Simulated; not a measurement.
# HfN (111): what the settings of a slab run do, part 2 of 2

How much do vacuum, thickness, mesh, cutoff and the like matter for a slab of HfN (111)? Settings are changed run by run, sound or not.

DFT r2SCAN, scalar-relativistic, plane waves, PAW. The steps go on from the part before.

**9. Changed: dipole ramp at c = 0.76**

Input file input.yaml:

```yaml
crystal:
  lattice:
    - [3.1999394435, 0.0, 0.0]
    - [-1.5999697218, 2.7712288487, 0.0]
    - [0.0, 0.0, 26.7573282667]
  atoms:
    - { symbol: "N", position: [0.3333333333, 0.6666666667, 0.2802970433] }
    - { symbol: Hf, position: [0.6666666667, 0.3333333333, 0.3291199226] }
    - { symbol: "N", position: [0.0, 0.0, 0.3779428018] }
    - { symbol: Hf, position: [0.3333333333, 0.6666666667, 0.4267656811] }
    - { symbol: "N", position: [0.6666666667, 0.3333333333, 0.4755885604] }
    - { symbol: Hf, position: [0.0, 0.0, 0.5244114396] }
    - { symbol: "N", position: [0.3333333333, 0.6666666667, 0.5732343189] }
    - { symbol: Hf, position: [0.6666666667, 0.3333333333, 0.6220571982] }
    - { symbol: "N", position: [0.0, 0.0, 0.6708800774] }
    - { symbol: Hf, position: [0.3333333333, 0.6666666667, 0.7197029567] }
basis:
  ecutwfc: 500
kpoints:
  mp_grid: { grid: [12, 12, 1] }
hamiltonian:
  xc: r2scan
scf:
  occupations: { method: gaussian, width: 0.1 }
  max_iter: 50
output:
  forces: true
  stress: true
  eigenvalues: true
efield:
  axis: 3
  dipole_correction: true
  ramp_width: 0.04
  ramp_position: 0.76
```

Started as:

```
$ dft run input.yaml --threads 1 --pin off --max-ram 2560MiB --backend cpu --events-out ev --progress --plain --runs-dir out
```

Output:

```text
Warning: RAYON_NUM_THREADS=1 ignored (pool sized by the plan → 1); use --threads N
Engine: dft, x86_64-unknown-linux-gnu
Pseudopotentials: kind: paw
Pseudopotential: N, paw, valence charge 5, recommended cutoff 500 eV (meta_gga), N.paw
Pseudopotential: Hf, paw, valence charge 26, recommended cutoff 500 eV (meta_gga), Hf.paw
Functional definition: r2SCAN
  parameter k0 = 0.174
  parameter k1 = 0.065
  parameter a1 = 4.9479
  exchange = r2scan_x(k0 = k0, k1 = k1, a1 = a1)
  correlation = r2scan_c
Crystal: 10 atoms, lattice volume = 237.278 Å³
Basis set: ecut = 500 eV, 5995 PW (Γ), exchange–correlation on 96×96×800 points (64 copies of the dense FFT grid, shifted against one another)
Bands: 93, of which v1, the nominal top of the filled ones, is band 78 counted from 1 (77 counted from 0)
Symmetry: 6 space group operations
Space group: P3m1 (ITA 156), of the structure as read, at distance tolerance 6.2e-5 Å
k-points: 19 of 144 (time reversal used)
Non-local potential: N, projectors of the file, l = 0: 2, l = 1: 2, l = 2: 1
Non-local potential: Hf, projectors of the file, l = 0: 3, l = 1: 2, l = 2: 2, l = 3: 3
PAW form: soft (Blöchl's): semilocal exchange-correlation on the pseudo side does not see the compensation charge
PAW frozen core: N, regenerated for the run's functional (the file was generated under x = pbe(κ = 0.804, μ = 0.2195149727645171), c = pbe(β = 0.06672455060314922))
PAW frozen core: Hf, regenerated for the run's functional (the file was generated under x = pbe(κ = 0.804, μ = 0.2195149727645171), c = pbe(β = 0.06672455060314922))
PAW one-centre angular grid: N, 302 points (default); XC on 160 Gauss nodes
PAW one-centre angular grid: Hf, 974 points (default); XC on 160 Gauss nodes
Initial density: superposition of atomic densities (neutral atoms: chi_scale 0, normalization atom), corrected by the library's trained network
Initial wavefunctions: pseudopotential atomic-orbital guess
Functional: x = r2scan, c = r2scan; τ floored in thin density (d = 2e-4 eV/Å³)
SCF iter   1: F=—  HF=-81354.976781 eV  |F-HF|=—  |Δ(HF+E_count)|=         —  Δρ=9.28e-1  dr2=4.80e4  dr2_τ=8.08e1  ethr=1.77e-3  p=6.121 e·Å  D=4.67e0 V/Å  ΔV_dip=-124.90 eV  dr2_dipole=3.24e4  V_vac-E_F(+/−)=-35.81/92.88 eV  ⟨swp⟩=43.0  Hψ=32264  notcnv=0  defer=105
efield: sawtooth ramp at fractional position 0.7600 (set: `efield.ramp_position`, or a place that a band, a saddle search or an elastic batch's reference lends), width 0.0400; the density the first Hamiltonian is built on has a dipole p = 6.121 e·Å; the dipole correction subtracts the counter field D = 4.67e0 V/Å, which shifts the + side's vacuum level by -124.90 eV against the − side's; the planar-averaged density in the ramp window peaks in size at 2.8e0 e/Å³
preconditioner: auto → LDOS  [metal: Δε(μ)=0.025 eV  Ē_g=21.370 eV  σ=0.100 eV  W_gap=0.14  n_scr=74 (ndim 8)  ℏωp=27.8 eV  f_vac=0.459  D(μ)=3.88/eV (n_scr^D=14)  β→1.0]
SCF iter   2: F=—  HF=-115975.105473 eV  |F-HF|=—  |Δ(HF+E_count)|=    3.46e4  Δρ=2.87e0  dr2=4.81e5  dr2_τ=6.16e3  ethr=1.77e-3  p=-7.109 e·Å  D=-5.42e0 V/Å  ΔV_dip=145.07 eV  dr2_dipole=4.40e5  V_vac-E_F(+/−)=182.20/32.05 eV  ⟨swp⟩=46.0  Hψ=130155  notcnv=1474  defer=275  recentre
SCF iter   3: F=—  HF=-82965.749060 eV  |F-HF|=—  |Δ(HF+E_count)|=    3.30e4  Δρ=1.41e0  dr2=9.08e4  dr2_τ=4.05e2  ethr=1.77e-3  p=0.514 e·Å  D=3.92e-1 V/Å  ΔV_dip=-10.48 eV  dr2_dipole=3.82e4  V_vac-E_F(+/−)=54.92/72.01 eV  ⟨swp⟩=35.3  Hψ=61369  notcnv=1  defer=285
SCF iter   4: F=—  HF=-81010.213838 eV  |F-HF|=—  |Δ(HF+E_count)|=    1.96e3  Δρ=4.14e-1  dr2=5.96e3  dr2_τ=5.97e1  ethr=1.77e-3  p=5.969 e·Å  D=4.55e0 V/Å  ΔV_dip=-121.81 eV  dr2_dipole=1.64e3  V_vac-E_F(+/−)=13.43/143.32 eV  ⟨swp⟩=41.0  Hψ=61939  notcnv=7  defer=240
SCF iter   5: F=—  HF=-80804.436439 eV  |F-HF|=—  |Δ(HF+E_count)|=    2.06e2  Δρ=3.15e-1  dr2=2.96e3  dr2_τ=1.21e1  ethr=1.77e-3  p=5.747 e·Å  D=4.38e0 V/Å  ΔV_dip=-117.28 eV  dr2_dipole=1.35e3  V_vac-E_F(+/−)=3.43/127.60 eV  ⟨swp⟩=28.1  Hψ=23334  notcnv=0  defer=214
SCF iter   6: F=—  HF=-80697.154965 eV  |F-HF|=—  |Δ(HF+E_count)|=    1.07e2  Δρ=1.78e-1  dr2=4.20e2  dr2_τ=9.28e0  ethr=1.77e-3  p=4.845 e·Å  D=3.69e0 V/Å  ΔV_dip=-98.86 eV  dr2_dipole=2.85e1  V_vac-E_F(+/−)=-4.86/100.21 eV  ⟨swp⟩=19.8  Hψ=13862  notcnv=0  defer=237
SCF iter   7: F=—  HF=-80651.067000 eV  |F-HF|=—  |Δ(HF+E_count)|=    4.61e1  Δρ=1.48e-1  dr2=1.11e2  dr2_τ=3.52e0  ethr=1.77e-3  p=4.488 e·Å  D=3.42e0 V/Å  ΔV_dip=-91.59 eV  dr2_dipole=2.33e0  V_vac-E_F(+/−)=-11.12/85.26 eV  ⟨swp⟩=16.8  Hψ=12539  notcnv=0  defer=221
SCF iter   8: F=—  HF=-80630.528454 eV  |F-HF|=—  |Δ(HF+E_count)|=    2.05e1  Δρ=1.31e-1  dr2=1.11e2  dr2_τ=1.65e0  ethr=1.77e-3  p=3.743 e·Å  D=2.85e0 V/Å  ΔV_dip=-76.39 eV  dr2_dipole=4.07e-1  V_vac-E_F(+/−)=-12.06/68.34 eV  ⟨swp⟩=11.5  Hψ=8895  notcnv=0  defer=212
SCF iter   9: F=—  HF=-80609.157658 eV  |F-HF|=—  |Δ(HF+E_count)|=    2.14e1  Δρ=7.79e-2  dr2=6.52e1  dr2_τ=3.84e0  ethr=1.77e-3  p=1.677 e·Å  D=1.28e0 V/Å  ΔV_dip=-34.23 eV  dr2_dipole=3.69e0  V_vac-E_F(+/−)=-12.06/25.85 eV  ⟨swp⟩=11.6  Hψ=8534  notcnv=0  defer=202
SCF iter  10: F=—  HF=-80602.237710 eV  |F-HF|=—  |Δ(HF+E_count)|=    6.92e0  Δρ=3.54e-2  dr2=1.49e1  dr2_τ=4.84e-1  ethr=1.77e-3  p=2.044 e·Å  D=1.56e0 V/Å  ΔV_dip=-41.70 eV  dr2_dipole=6.44e-1  V_vac-E_F(+/−)=-11.32/34.82 eV  ⟨swp⟩=9.1  Hψ=6613  notcnv=0  defer=221
SCF iter  11: F=—  HF=-80601.224586 eV  |F-HF|=—  |Δ(HF+E_count)|=    1.01e0  Δρ=2.24e-2  dr2=1.76e1  dr2_τ=2.15e-1  ethr=1.77e-3  p=1.570 e·Å  D=1.20e0 V/Å  ΔV_dip=-32.04 eV  dr2_dipole=4.73e0  V_vac-E_F(+/−)=-10.15/27.04 eV  ⟨swp⟩=9.5  Hψ=5114  notcnv=0  defer=205
SCF iter  12: F=—  HF=-80600.985527 eV  |F-HF|=—  |Δ(HF+E_count)|=   2.39e-1  Δρ=1.43e-2  dr2=3.03e0  dr2_τ=6.76e-2  ethr=1.77e-3  p=1.539 e·Å  D=1.17e0 V/Å  ΔV_dip=-31.41 eV  dr2_dipole=8.05e-2  V_vac-E_F(+/−)=-10.02/26.44 eV  ⟨swp⟩=7.5  Hψ=3996  notcnv=0  defer=171
SCF iter  13: F=—  HF=-80600.832571 eV  |F-HF|=—  |Δ(HF+E_count)|=   1.53e-1  Δρ=1.18e-2  dr2=5.03e0  dr2_τ=3.13e-2  ethr=1.77e-3  p=1.514 e·Å  D=1.15e0 V/Å  ΔV_dip=-30.90 eV  dr2_dipole=3.32e0  V_vac-E_F(+/−)=-10.21/25.68 eV  ⟨swp⟩=5.3  Hψ=2228  notcnv=0  defer=154  recentre
SCF iter  14: F=—  HF=-80600.776370 eV  |F-HF|=—  |Δ(HF+E_count)|=   5.62e-2  Δρ=5.61e-3  dr2=6.72e-1  dr2_τ=3.45e-3  ethr=1.77e-3  p=1.512 e·Å  D=1.15e0 V/Å  ΔV_dip=-30.85 eV  dr2_dipole=3.57e-3  V_vac-E_F(+/−)=-10.07/25.84 eV  ⟨swp⟩=3.4  Hψ=1919  notcnv=0  defer=140
SCF iter  15: F=—  HF=-80600.805791 eV  |F-HF|=—  |Δ(HF+E_count)|=   2.94e-2  Δρ=4.09e-3  dr2=4.62e-2  dr2_τ=7.31e-3  ethr=4.33e-4  p=1.441 e·Å  D=1.10e0 V/Å  ΔV_dip=-29.40 eV  dr2_dipole=2.82e-2  V_vac-E_F(+/−)=-10.09/24.39 eV  ⟨swp⟩=6.2  Hψ=3901  notcnv=0  defer=150
SCF iter  16: F=—  HF=-80600.777865 eV  |F-HF|=—  |Δ(HF+E_count)|=   2.79e-2  Δρ=1.36e-3  dr2=3.99e-2  dr2_τ=9.08e-4  ethr=2.98e-5  p=1.376 e·Å  D=1.05e0 V/Å  ΔV_dip=-28.08 eV  dr2_dipole=4.42e-2  V_vac-E_F(+/−)=-10.05/23.15 eV  ⟨swp⟩=5.1  Hψ=4882  notcnv=0  defer=134
SCF iter  17: F=—  HF=-80600.778336 eV  |F-HF|=—  |Δ(HF+E_count)|=   4.71e-4  Δρ=1.02e-3  dr2=3.36e-2  dr2_τ=2.06e-4  ethr=2.58e-5  p=1.347 e·Å  D=1.03e0 V/Å  ΔV_dip=-27.48 eV  dr2_dipole=2.75e-2  V_vac-E_F(+/−)=-10.02/22.65 eV  ⟨swp⟩=2.2  Hψ=1815  notcnv=0  defer=133
SCF iter  18: F=—  HF=-80600.777732 eV  |F-HF|=—  |Δ(HF+E_count)|=   6.04e-4  Δρ=3.58e-4  dr2=2.87e-3  dr2_τ=2.53e-5  ethr=2.17e-5  p=1.340 e·Å  D=1.02e0 V/Å  ΔV_dip=-27.35 eV  dr2_dipole=2.23e-3  V_vac-E_F(+/−)=-10.01/22.56 eV  ⟨swp⟩=1.2  Hψ=1639  notcnv=0  defer=133
Error: SIGTERM received: cancelled by the caller after 18 completed SCF iterations
```

It took 5.5 min on 1 thread of Intel Xeon Platinum 8488C (Sapphire Rapids), shared host.

The run hit its time limit, so its numbers aren't used.

**10. Setting: cutoff 120 eV**

input.yaml: that of step 9 with these lines changed.

```diff
@@ -17,3 +17,3 @@
 basis:
-  ecutwfc: 500
+  ecutwfc: 120
 kpoints:
@@ -24,3 +24,3 @@
   occupations: { method: gaussian, width: 0.1 }
-  max_iter: 50
+  max_iter: 61
 output:
@@ -33,2 +33 @@
   ramp_width: 0.04
-  ramp_position: 0.76
```

Started as:

```
$ dft run input.yaml --threads 1 --pin off --max-ram 2560MiB --backend cpu --events-out ev --progress --plain --runs-dir out
```

Output, cut to the lines that bear on the results:

```text
Warning: basis.ecutwfc = 120 eV is below the records' recommended 500 eV, and the density's cutoff is lower with it unless basis.ecutrho_ratio is high enough to keep the records' density cutoff: compare with a run at a higher cutoff
Warning: RAYON_NUM_THREADS=1 ignored (pool sized by the plan → 1); use --threads N
[...]
[... 4 set-up lines as earlier in the session ...]
[...]
Crystal: 10 atoms, lattice volume = 237.278 Å³
Basis set: ecut = 120 eV, 689 PW (Γ), exchange–correlation on 48×48×384 points (64 copies of the dense FFT grid, shifted against one another)
Bands: 93, of which v1, the nominal top of the filled ones, is band 78 counted from 1 (77 counted from 0)
[... 2 set-up lines as earlier in the session ...]
k-points: 19 of 144 (time reversal used)
[...]
WARN: efield: at this solve's end the planar-averaged density reaches 1.32e-3 e/Å³ inside the ramp window [0.9426, 0.0574] (bound 1e-5 e/Å³); the window's nearer edge stands 5.96 Å from this solve's nearest atom along the axis. Its work functions, free energy, forces, stress, dipole, [...]
E sigma→0 (E₀):  -79923.718990 eV
Entropy (-TS):   -0.029336 eV (-2.934 meV/atom)
Fermi energy:    7.023490 eV
Dipole field:    D = 0.149477 V/Å  (p = 0.196007 e·Å, saw-weighted, corrected)
Work function:   Φ+ = 8.7777 eV (in doubt: plateau slope 3.6e-1 eV/Å)   Φ− = 12.8462 eV (in doubt: plateau slope 2.8e-1 eV/Å)
Levels:          The Fermi level and band energies are counted from a zero that moves with the ramp; work functions are not
Vacuum region:   at the solve's end the planar-averaged density reaches 1.32e-3 e/Å³ inside the ramp window [0.9426, 0.0574] (bound 1e-5 e/Å³)
[...]
--- Forces (eV/Å), atoms counted from 1 ---
  atom   1  N     -0.00000000    -0.00000000    -0.76334826
  atom   2  Hf    -0.00000000    -0.00000000    -5.44687021
  atom   3  N      0.00000000     0.00000000     0.49583258
  atom   4  Hf     0.00000000     0.00000000     1.31995780
  atom   5  N      0.00000000    -0.00000000    -0.10254513
  atom   6  Hf    -0.00000000    -0.00000000    -0.62878659
  atom   7  N     -0.00000000    -0.00000000    -0.02467345
  atom   8  Hf     0.00000000     0.00000000     1.66344174
[...]
--- Stress (GPa, compression-positive) ---
       37.636329       0.000000       0.000000
        0.000000      37.636329       0.000000
        0.000000       0.000000      31.994357
  P = ⅓ Tr σ = 35.7557 GPa (357.557 kbar)
--- Band table (eV; the first three rows and the last of 19) ---
[...]
```

It took 13 s on 1 thread of Intel Xeon Platinum 8488C (Sapphire Rapids), shared host; peak memory 0.44 GiB.

Read from this run: work function 8.78 eV (top face), 12.85 eV (bottom face); dipole along +c 0.196 e·Å per cell. The log marks the vacuum level as in doubt, so these levels are not sound.

**11. What each setting did**

The summary covers parts 1 to 2.

| change | outcome | SCF cycles | time | ΔE (meV/atom) | Δγ (J/m²) | Δφ, top face (eV) | largest force (eV/Å) |
| --- | --- | --- | --- | --- | --- | --- | --- |
| base run | converged | 14 | 91 s | 0 | 0 | 0 | 7.689 |
| no preconditioner, β = 0.7 | converged with warnings | 24 | 2.9 min | 0.0 | 0.000 | 0.00 | 7.689 |
| n_extra_bands = 0 | refused | 0 | 0.18 s |  |  |  |  |
| at most 5 SCF cycles | not converged | 5 | 64 s |  |  |  |  |
| functional PBE | converged | 13 | 32 s |  |  | -0.10 | 6.946 |
| occupations fermi-dirac 0.3 eV | converged | 10 | 63 s | -4.3 | -0.039 | -0.02 | 6.854 |
| n_extra_bands = 30 | converged | 16 | 80 s | 0.0 | 0.000 | 0.00 | 7.689 |
| total charge -1 | refused | 0 | 0.02 s |  |  |  |  |
| dipole ramp at c = 0.76 | timeout | 18 | 5.5 min |  |  |  |  |
| cutoff 120 eV | converged with warnings | 13 | 13 s | +67934.8 |  | +4.15 | 5.447 |

Changes count from the base run, and γ keeps the base's bulk energy; total energies of different functionals are not compared. No result came from: n_extra_bands = 0; at most 5 SCF cycles; total charge -1; dipole ramp at c = 0.76. The surface energy moves most with occupations fermi-dirac 0.3 eV (-0.039 J/m²). The work function is most disturbed by cutoff 120 eV (+4.15 eV). Runs at poor settings converge too, but their values are no properties of the surface.
